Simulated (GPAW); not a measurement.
Ti3Se:

```
Se Ti
1.0
     3.19745    0.00000    0.00000
    -1.59872    2.76907    0.00000
     0.00000    0.00000    7.94275
Se Ti
1 3
Direct
  0.00000 0.00000 0.00000
  0.66667 0.33333 0.50000
  0.33333 0.66667 0.77290
  0.33333 0.66667 0.22710
```

The cell comes from a database or a generator and needn't be the stable form of this composition.

* Program: GPAW 26.7.0
* Task: relaxation of cell and atoms
* Functional: PBEsol
* Potentials or basis: PAW data sets generated in the run's folder for this functional
* Cutoff: 600 eV
* Basis: pw
* k mesh: 6 × 6 × 3
* Occupations: fermi-dirac, width 0.05 eV
* Spin: no spin polarisation

At the start: pressure -4.7 GPa; volume 17.58 Å³/atom.

Task: How do energy, volume and symmetry change on relaxing?

Result: Over 6 steps the energy falls by 7.8 meV/atom and the volume is 16.89 Å³/atom (-3.9 %); space group P-6m2 (No. 187, to 0.05 Å).

Step by step:
| step | energy change (eV) | largest force (eV/Å) | pressure (GPa) | volume (Å³) |
| --- | --- | --- | --- | --- |
| 1 | 0.0000 | 0.0909 | -4.66 | 70.32 |
| 2 | -0.0092 | 0.0600 | -4.06 | 69.94 |
| 3 | -0.0299 | 0.1281 | 0.05 | 67.59 |
| 4 | -0.0305 | 0.1024 | -0.10 | 67.65 |
| 5 | -0.0313 | 0.0193 | -0.21 | 67.64 |
| 6 | -0.0312 | 0.0032 | -0.09 | 67.55 |

Final structure:
```cif
data_structure
_symmetry_space_group_name_H-M 'P 1'
_symmetry_Int_Tables_number 1
_cell_length_a 3.1548
_cell_length_b 3.1548
_cell_length_c 7.8374
_cell_angle_alpha 90.000
_cell_angle_beta 90.000
_cell_angle_gamma 120.000
_cell_volume 67.55
loop_
_atom_site_label
_atom_site_type_symbol
_atom_site_fract_x
_atom_site_fract_y
_atom_site_fract_z
_atom_site_occupancy
Se1 Se 0.00000 0.00000 0.00000 1
Ti1 Ti 0.66667 0.33333 0.50000 1
Ti2 Ti 0.33333 0.66667 0.77244 1
Ti3 Ti 0.33333 0.66667 0.22756 1
```

Caveat: the k mesh is coarse (spacing up to 0.38 Å⁻¹), so the values aren't converged; the real-space grid changes only in steps as the cell moves.

Run time: the PBEsol cell relaxation behind this (4 atoms in its input) took 2.4 min on one thread of Arm Neoverse V2. The host was shared with other jobs.
